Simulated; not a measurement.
# CrSi4Mo: from a guess to a relaxed structure, part 3 of 3

Aim: relax a trial structure of CrSi4Mo and see where it ends.

DFT PBE, scalar-relativistic, plane waves, PAW. Earlier steps stand in the parts before.

**5. Changed: hubbard.sites [{species: Mo, l: d, u_eff: 4.0}], hubbard.double_counting amf**

The input, input.yaml:

```yaml
crystal:
  lattice:
    - [3.1557821098, 0.0, 0.0]
    - [0.0, 3.1557821098, 0.0]
    - [0.0, 0.0, 7.7049272016]
  atoms:
    - { symbol: Cr, position: [0.0, 0.0, 0.0] }
    - { symbol: Si, position: [0.0, 0.0, 0.6720999852] }
    - { symbol: Si, position: [0.5, 0.5, 0.1577907254] }
    - { symbol: Si, position: [0.0, 0.0, 0.3279000148] }
    - { symbol: Si, position: [0.5, 0.5, 0.8422092746] }
    - { symbol: Mo, position: [0.5, 0.5, 0.5] }
basis:
  ecutwfc: 420
kpoints:
  mp_grid: { grid: [12, 12, 6] }
hamiltonian:
  xc: pbe
  hubbard: { sites: [{ species: Mo, l: d, u_eff: 4.0 }], double_counting: amf }
scf:
  occupations: { method: gaussian, width: 0.1 }
output:
  forces: true
  eigenvalues: true
  stress: true
```

The run is started by

```sh
$ dft run input.yaml --threads 1 --pin off --max-ram 2560MiB --backend cpu --events-out ev --progress --plain --runs-dir out
```

Standard output:

```text
Warning: RAYON_NUM_THREADS=1 ignored (pool sized by the plan → 1); use --threads N
Cr: projections on atomic orbitals take those of the free atom [Ne] 3s2 3p6 3d5 4s1, of charge +0.00 (hamiltonian.pseudopotentials.projection_atoms); the dataset's partial waves leave at most 7.0e-7 of an orbital's norm unspanned inside its sphere
Si: projections on atomic orbitals take those of the free atom [Ne] 3s2 3p2, of charge +0.00 (hamiltonian.pseudopotentials.projection_atoms); the dataset's partial waves leave at most 6.1e-8 of an orbital's norm unspanned inside its sphere
Mo: projections on atomic orbitals take those of the free atom [Ar 3d10] 4s2 4p6 4d5 5s1, of charge +0.00 (hamiltonian.pseudopotentials.projection_atoms); the dataset's partial waves leave at most 6.0e-6 of an orbital's norm unspanned inside its sphere
Engine: dft, x86_64-unknown-linux-gnu
Pseudopotentials: kind: paw
Pseudopotential: Cr, paw, valence charge 14, recommended cutoff 420 eV (normal), Cr.paw
Pseudopotential: Si, paw, valence charge 4, recommended cutoff 420 eV (normal), Si.paw
Pseudopotential: Mo, paw, valence charge 14, recommended cutoff 420 eV (normal), Mo.paw
Functional definition: PBE
  parameter kappa = 0.804
  parameter beta = 0.06672455060314922
  exchange = pbe_x(kappa = kappa, mu = beta*pi^2/3)
  correlation = pbe_c(beta = beta)
Crystal: 6 atoms, lattice volume = 76.733 Å³
Basis set: ecut = 420 eV, 1521 PW (Γ), exchange–correlation on 48×48×108 points (8 copies of the dense FFT grid, shifted against one another)
Bands: 28, of which v1, the nominal top of the filled ones, is band 22 counted from 1 (21 counted from 0)
Symmetry: 16 space group operations
Space group: P4/mmm (ITA 123), of the structure as read, at distance tolerance 4.2e-5 Å
k-points: 112 of 864
Non-local potential: Cr, projectors of the file, l = 0: 3, l = 1: 2, l = 2: 3, l = 3: 1
Non-local potential: Si, projectors of the file, l = 0: 2, l = 1: 2, l = 2: 2
Non-local potential: Mo, projectors of the file, l = 0: 3, l = 1: 2, l = 2: 2, l = 3: 1
PAW form: soft (Blöchl's): semilocal exchange-correlation on the pseudo side does not see the compensation charge
PAW one-centre angular grid: Cr, 590 points (default); XC on 64 Gauss nodes
PAW one-centre angular grid: Si, 110 points (default); XC on 64 Gauss nodes
PAW one-centre angular grid: Mo, 590 points (default); XC on 64 Gauss nodes
Initial density: superposition of atomic densities (chi_scale 0.1, normalization cell, long waves of neutral atoms under a Hubbard term (reshape's long-wave potential 0.30 eV rms, cloud 2.93 Å wide))
Initial wavefunctions: pseudopotential atomic-orbital guess
Functional: x = pbe(κ = 0.804, μ = 0.2195149727645171), c = pbe(β = 0.06672455060314922)
SCF iter   1: F=—  HF=-10883.755599 eV  |F-HF|=—  |Δ(HF+E_count)|=         —  Δρ=1.13e-1  dr2=3.31e1  ethr=3.10e-3  ⟨swp⟩=6.5  Hψ=14237  notcnv=0
preconditioner: auto → Kerker (q_TF=auto, 2.487 Å⁻¹)  [metal: Δε(μ)=0.007 eV  Ē_g=7.192 eV  σ=0.100 eV  W_gap=0.04  n_scr=18 (ndim 8)  ℏωp=22.4 eV  f_vac=0.000  D(μ)=2.58/eV (n_scr^D=18)]
SCF iter   2: F=—  HF=-10879.828405 eV  |F-HF|=—  |Δ(HF+E_count)|=    3.93e0  Δρ=3.46e-2  dr2=2.04e0  ethr=3.10e-3  ⟨swp⟩=3.2  Hψ=7539  notcnv=0  defer=121
SCF iter   3: F=—  HF=-10879.675830 eV  |F-HF|=—  |Δ(HF+E_count)|=   1.53e-1  Δρ=1.93e-2  dr2=6.02e-1  ethr=3.10e-3  ⟨swp⟩=2.0  Hψ=4238  notcnv=0  defer=136
SCF iter   4: F=—  HF=-10879.599418 eV  |F-HF|=—  |Δ(HF+E_count)|=   7.64e-2  Δρ=1.11e-2  dr2=9.92e-2  ethr=1.37e-3  ⟨swp⟩=2.4  Hψ=4718  notcnv=0  defer=144
SCF iter   5: F=—  HF=-10879.600650 eV  |F-HF|=—  |Δ(HF+E_count)|=   1.23e-3  Δρ=1.27e-2  dr2=2.42e-1  ethr=2.25e-4  ⟨swp⟩=2.2  Hψ=6410  notcnv=0  defer=148
SCF iter   6: F=—  HF=-10879.587786 eV  |F-HF|=—  |Δ(HF+E_count)|=   1.29e-2  Δρ=5.04e-3  dr2=4.08e-2  ethr=2.25e-4  ⟨swp⟩=2.0  Hψ=3795  notcnv=0  defer=149
SCF iter   7: F=—  HF=-10879.585292 eV  |F-HF|=—  |Δ(HF+E_count)|=   2.49e-3  Δρ=1.33e-3  dr2=2.90e-3  ethr=9.28e-5  ⟨swp⟩=1.2  Hψ=3014  notcnv=0  defer=149
SCF iter   8: F=—  HF=-10879.585111 eV  |F-HF|=—  |Δ(HF+E_count)|=   1.81e-4  Δρ=1.43e-4  dr2=4.33e-5  ethr=6.59e-6  ⟨swp⟩=1.6  Hψ=3075  notcnv=0  defer=149
SCF iter   9: F=—  HF=-10879.585121 eV  |F-HF|=—  |Δ(HF+E_count)|=   1.08e-5  Δρ=3.19e-5  dr2=1.09e-6  ethr=9.83e-8  ⟨swp⟩=2.0  Hψ=3552  notcnv=0  defer=148
SCF iter  10: F=-10879.585121 eV  HF=-10879.585121 eV  |F-HF|=1.23e-8  |Δ(HF+E_count)|=   8.32e-8  Δρ=4.99e-6  dr2=1.73e-8  ethr=2.27e-10  ⟨swp⟩=9.7  Hψ=15836  notcnv=0
SCF 1 converged in 10 iterations: F = -10879.585121 eV  dr2 = 1.73e-8
SCF converged after 10 iterations
Free energy (F): -10879.585121 eV
Harris-Foulkes:  -10879.585121 eV  (|F-HF|=1.23e-8)
Internal energy: -10879.582594 eV  (E = F + TS)
E sigma→0 (E₀):  -10879.583858 eV
Entropy (-TS):   -0.002527 eV (-0.421 meV/atom)
Fermi energy:    15.359027 eV
--- Per-component energies (eV) ---
  E_band       = -185.015296
  E_kinetic    = 965.044728
  E_local      = -2926.598768  (includes V_loc(G=0)·N_el)
  E_nonlocal   = 321.362455
  E_hartree    = 1228.429302
  E_xc         = -553.114186
  E_vxc        = -606.763421  (∫ρ·V_xc dr)
  E_hubbard    = -0.117247  (on-site DFT+U / exact-exchange correction)
  E_vhub       = -0.234480  (the Hubbard potential's part of the band-sum identity)
  E_paw        = -6447.960326  (= ΣΔE_a)
  E_vpaw       = -394.677343  (= ΣTr[D̂ρ^β])
  E_aug_tail   = 0.000410  (compensation charges beyond the density's cutoff)
  E_ewald      = -3466.628962
  E_smearing   = -0.002527  (= −TS)
  E_closure    = -0.000000  (closes the sum)
  Σ components = -10879.585121   (vs F -10879.585121, Δ=0.00e0)
DFT+U double counting: amf (around mean field; hamiltonian.hubbard.double_counting)
--- Forces (eV/Å), atoms counted from 1 ---
  atom   1  Cr    -0.00000000     0.00000000     0.00000000
  atom   2  Si     0.00000000     0.00000000    -0.13946771
  atom   3  Si     0.00000000     0.00000000    -0.04587109
  atom   4  Si     0.00000000     0.00000000     0.13946771
  atom   5  Si     0.00000000     0.00000000     0.04587109
  atom   6  Mo     0.00000000    -0.00000000     0.00000000
  max |Σ_I F_I| component: 6.94e-18 eV/Å
--- Stress (GPa, compression-positive) ---
        0.264707       0.000000       0.000000
        0.000000       0.264707       0.000000
        0.000000       0.000000      -0.112143
  P = ⅓ Tr σ = 0.1391 GPa (1.391 kbar)
--- Band table (eV; the first three rows and the last of 112) ---
  k-point 0: bands = ["-56.1313", "-45.2140", "-27.5450", "-27.5450", "-27.4155", "-19.4155", "-19.2691", "-19.2691", "1.6843", "3.5289", "5.2096", "9.3662", "12.0280", "12.4417", "12.9880", "12.9880", "13.2038", "13.5929", "14.8510", "14.8510", "14.9024", "14.9024", "15.3091", "15.8219", "18.5035", "18.6904", "18.7685", "18.9860"]
  k-point 1: bands = ["-56.1313", "-45.2140", "-27.5450", "-27.5450", "-27.4155", "-19.4155", "-19.2691", "-19.2691", "1.7557", "3.2611", "5.5703", "8.9702", "12.3814", "12.4582", "13.0312", "13.0312", "13.1771", "13.6211", "14.3638", "14.3638", "15.3102", "15.4751", "15.4751", "15.8206", "17.9221", "18.4322", "18.4322", "18.8795"]
  k-point 2: bands = ["-56.1313", "-45.2140", "-27.5450", "-27.5450", "-27.4155", "-19.4155", "-19.2691", "-19.2691", "1.9648", "2.7801", "6.3287", "8.1429", "12.4948", "13.0168", "13.1203", "13.1466", "13.1466", "13.6585", "13.9636", "13.9636", "15.3123", "15.8179", "16.1439", "16.1439", "17.4800", "17.6475", "17.6475", "18.7300"]
  k-point 111: bands = ["-56.1225", "-45.1708", "-27.6005", "-27.6005", "-27.4021", "-19.5175", "-19.5175", "-19.3450", "6.3591", "6.8245", "8.7912", "8.7912", "9.3983", "9.4472", "9.5047", "9.5047", "12.3934", "12.6267", "12.6267", "12.8768", "13.8242", "13.8242", "15.5262", "16.3096", "16.4720", "18.0026", "18.3331", "18.4305"]
Occupation matrices written to <dir>
```

It took 40 s on 1 thread of Intel Xeon at 2.70GHz, shared host; peak memory 0.71 GiB.

```tsv
run	ending	energy change	pressure (GPa)	gap (eV)	force (eV/Å)	cycles	time
step 4	converged	0	0.0	0.00	0.00	-	67 s
variant	converged	-13.8 meV/atom (U changed: no physical gain or loss)	0.1	0.00	0.14	10	40 s
```

Changing the Hubbard U moves the energy by -13.8 meV/atom, and the largest force goes from 0.00 to 0.14 eV/Å. The U term adds an energy of its own, so the shift says nothing about which run is better.

**6. Results**

The summary covers parts 1 to 3. Changes of volume or cell count from the first structure of part 1.

| quantity | value |
| --- | --- |
| symmetry at the end (tolerance 0.05 Å) | space group P4/mmm (No. 123) |
| conventional cell | a = 3.156 Å, b = 3.156 Å, c = 7.705 Å, α = 90.00°, β = 90.00°, γ = 90.00° |
| volume | 12.79 Å³/atom |
| energy over the elements | -0.42 eV/atom |
| gap on the mesh | none (metal) |

What this shows: The space group P4/mmm (No. 123) is kept, and the volume per atom shrinks by 15.2 % from the first guess. It lies below the elements, which doesn't yet make it stable: competing phases were not computed in this session. No finished test with a distortion of lower symmetry is shown, so the end may be a saddle point. A spin-polarised run here lost its starting moments, which speaks against magnetism, though one start doesn't rule it out. Other magnetic orders were not searched.
